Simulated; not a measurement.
## Molecular dynamics of Ni$_{4}$Hg$_{4}$O$_{2}$F$_{11}$

Input:

```yaml
accuracy: low
crystal:
  lattice:
    - [0.0, 5.2269698181, 5.2269698181]
    - [5.2269698181, 0.0, 5.2269698181]
    - [5.2269698181, 5.2269698181, 0.0]
  atoms:
    - { symbol: Ni, position: [0.56871389, 0.61178666, 0.6532521], spin: 0.8 }
    - { symbol: Ni, position: [0.12029426, 0.60846557, 0.6184645], spin: 0.8 }
    - { symbol: Ni, position: [0.70634497, 0.6098207, 0.11065587], spin: 0.8 }
    - { symbol: Ni, position: [0.62707529, 0.11401032, 0.61675815], spin: 0.8 }
    - { symbol: Hg, position: [0.06884576, 0.12840241, 0.14523373] }
    - { symbol: Hg, position: [0.57109166, 0.11450735, 0.15542885] }
    - { symbol: Hg, position: [0.10934351, 0.1444956, 0.6211516] }
    - { symbol: Hg, position: [0.11012504, 0.59580568, 0.1512069] }
    - { symbol: O, position: [0.02761883, -0.0220041, -0.00717588] }
    - { symbol: O, position: [0.14889744, 0.25999566, 0.26742098] }
    - { symbol: F, position: [0.540428, 0.94479386, 0.97994688] }
    - { symbol: F, position: [0.71424331, 0.27263016, 0.71005403] }
    - { symbol: F, position: [0.93236097, 0.57272817, 0.56683902] }
    - { symbol: F, position: [0.96914325, 0.49328372, 0.93049795] }
    - { symbol: F, position: [0.67731012, 0.7081136, 0.30586965] }
    - { symbol: F, position: [0.53123715, 0.95511458, 0.53124083] }
    - { symbol: F, position: [0.33292965, 0.29406633, 0.73448059] }
    - { symbol: F, position: [0.54762442, 0.38413565, 0.34077319] }
    - { symbol: F, position: [0.91243835, 0.89933434, 0.58088939] }
    - { symbol: F, position: [0.24995003, 0.72517131, 0.68525099] }
    - { symbol: F, position: [0.54256198, 0.50725522, 0.99630555] }
magnetization:
  spin_polarized: true
basis:
  ecutwfc: 420.0
kpoints:
  mp_grid: { grid: [2, 2, 2] }
hamiltonian:
  xc: pbe
scf:
  occupations: { method: fermi_dirac, width: 0.05 }
  lower_state_search: "off"
md:
  timestep: 1.5
  n_steps: 400
  ensemble: nve
  temperature: 1560.0
  initial_velocities: maxwell_boltzmann
  seed: 158393
```

Command:

```bash
$ dft run input.yaml --threads 4 --pin off --max-ram 10240MiB --backend cpu --events-out ev --progress --plain --runs-dir out
```

It goes on from the last frame of an earlier run, with new velocities.

Output, in part (step lines):

```
md step     0: t =     0.00 fs  T =  1560.0 K  F+E_penalty+E_count = -88627.75365467 eV  E_kin = 4.032912 eV  conserved = -88623.72074270 eV  (35 SCF iters)
md step     1: t =     1.50 fs  T =  1607.8 K  F+E_penalty+E_count = -88627.87733979 eV  E_kin = 4.156445 eV  conserved = -88623.72089467 eV  (18 SCF iters)
md step     2: t =     3.00 fs  T =  1657.2 K  F+E_penalty+E_count = -88628.00525642 eV  E_kin = 4.284112 eV  conserved = -88623.72114490 eV  (17 SCF iters)
md step     3: t =     4.50 fs  T =  1706.4 K  F+E_penalty+E_count = -88628.13283009 eV  E_kin = 4.411374 eV  conserved = -88623.72145574 eV  (17 SCF iters)
md step     4: t =     6.00 fs  T =  1753.4 K  F+E_penalty+E_count = -88628.25455627 eV  E_kin = 4.532775 eV  conserved = -88623.72178095 eV  (17 SCF iters)
md step     5: t =     7.50 fs  T =  1795.9 K  F+E_penalty+E_count = -88628.36472376 eV  E_kin = 4.642643 eV  conserved = -88623.72208060 eV  (18 SCF iters)
md step     6: t =     9.00 fs  T =  1831.9 K  F+E_penalty+E_count = -88628.45811059 eV  E_kin = 4.735791 eV  conserved = -88623.72231959 eV  (18 SCF iters)
md step     7: t =    10.50 fs  T =  1859.8 K  F+E_penalty+E_count = -88628.53053811 eV  E_kin = 4.808069 eV  conserved = -88623.72246944 eV  (18 SCF iters)
[... lines left out ...]
```

The steps, from the saved trajectory:

| time (fs) | T (K) | potential energy less start (eV) | conserved less start (meV/atom) |
| --- | --- | --- | --- |
| 0 | 1560 | 0.000 | 0.00 |
| 19.5 | 1840 | -0.725 | -0.04 |
| 39 | 1703 | -0.369 | 0.00 |
| 58.5 | 1626 | -0.171 | 0.00 |
| 78 | 1652 | -0.238 | -0.04 |
| 97.5 | 1301 | 0.670 | 0.02 |
| 117 | 1412 | 0.379 | -0.11 |
| 136.5 | 1142 | 1.081 | -0.02 |
| 156 | 1272 | 0.744 | 0.04 |
| 175.5 | 1614 | -0.142 | -0.15 |
| 195 | 1308 | 0.647 | -0.14 |
| 214.5 | 1568 | -0.026 | -0.28 |
| 234 | 1854 | -0.763 | -0.18 |
| 253.5 | 1683 | -0.324 | -0.23 |
| 273 | 1421 | 0.355 | -0.21 |
| 292.5 | 1471 | 0.230 | -0.04 |
| 312 | 1418 | 0.366 | -0.05 |
| 331.5 | 1635 | -0.197 | -0.14 |
| 351 | 1514 | 0.116 | -0.09 |
| 370.5 | 1856 | -0.769 | -0.15 |
| 390 | 1859 | -0.776 | -0.12 |
| 409.5 | 1279 | 0.726 | -0.01 |
| 429 | 1324 | 0.607 | -0.10 |
| 448.5 | 1636 | -0.199 | -0.10 |
| 468 | 1466 | 0.244 | -0.01 |
| 487.5 | 1019 | 1.400 | 0.11 |
| 507 | 1389 | 0.440 | -0.04 |
| 526.5 | 1546 | 0.036 | -0.05 |
| 546 | 1717 | -0.406 | 0.00 |
| 565.5 | 1668 | -0.281 | -0.09 |
| 585 | 1151 | 1.058 | 0.01 |

All steps were run. The conserved energy stayed within 0.32 meV per atom of its start (net change 0.0052 meV per atom), so the integration is sound. A run of 0.6 ps of so small a system gives no equilibrium averages. No Hubbard correction was used and the magnetic state wasn't searched. Limits of this set-up: coarse k mesh, a small cell, in which the defect meets its images, a typed lattice constant that wasn't relaxed here, low accuracy level.

Mean squared displacements from the first frame to the last, about the centre of mass: Ni 0.15 Å², Hg 0.41 Å², O 0.11 Å², F 0.97 Å².

Last frame:

```xyz
21
Lattice="0.0000 5.2270 5.2270 5.2270 0.0000 5.2270 5.2270 5.2270 0.0000" Properties=species:S:1:pos:R:3
Ni 6.520 6.297 6.305
Ni 6.348 3.641 3.669
Ni 4.032 4.442 7.418
Ni 3.888 6.271 3.685
Hg 1.199 1.022 1.103
Hg 1.594 3.457 3.668
Hg 3.663 3.696 0.819
Hg 4.458 2.101 4.138
O -0.117 -0.112 0.176
O 2.583 2.414 1.881
F 9.616 7.824 6.955
F 5.198 7.529 4.679
F 6.536 8.247 6.958
F 7.756 10.204 8.326
F 4.683 6.151 7.186
F 7.775 5.728 7.514
F 5.434 5.094 3.194
F 3.228 4.621 5.249
F 7.722 7.583 9.239
F 6.152 4.364 5.907
F 7.510 6.731 4.456
```

The run took 34 min on 4 threads of AMD EPYC 9R45 96-Core Processor (Zen 5) (shared host), peak memory 2.5 GiB.
